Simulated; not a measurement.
LuSi3:

```xyz
4
Lattice="4.0773 0.0000 0.0000 0.0000 4.0773 0.0000 0.0000 0.0000 4.0773" Properties=species:S:1:pos:R:3 pbc="T T T"
Lu    0.0000    0.0000    0.0000
Si    2.0387    2.0387    0.0000
Si    2.0387    0.0000    2.0387
Si    0.0000    2.0387    2.0387
```

The cell comes from a database or a generator and needn't be the stable form of this composition.

Base run:

| Property | Result |
| --- | --- |
| Program | unnamed code |
| Functional | PBE |
| Potentials or basis | all-electron LAPW, scalar-relativistic |
| Cutoff | 174 eV (chosen from the basis error) |
| Basis error allowed | 0.002 eV/atom |
| k mesh | 7 × 7 × 7 |
| Occupations | gaussian, width 0.1 eV |
| Spin | no spin polarisation |

Its results: band gap on the k mesh none (metal or under the smearing width); pressure -0.6 GPa.

**Question.** The run is repeated on the same cell with these changes: functional from PBE to RPBE. What comes out?

**Answer.** Band gap on the k mesh none (metal or under the smearing width); pressure 1.3 GPa.

RPBE binds less tightly than PBE, so the same cell stands under more pressure.

Wall times with 4 atoms in the input: PBE single point, 5.6 s; RPBE single point, 5.7 s. They ran on 2 threads of Arm Neoverse V2. This isn't a like-for-like benchmark. The hosts were shared with other jobs. The program was a development build.
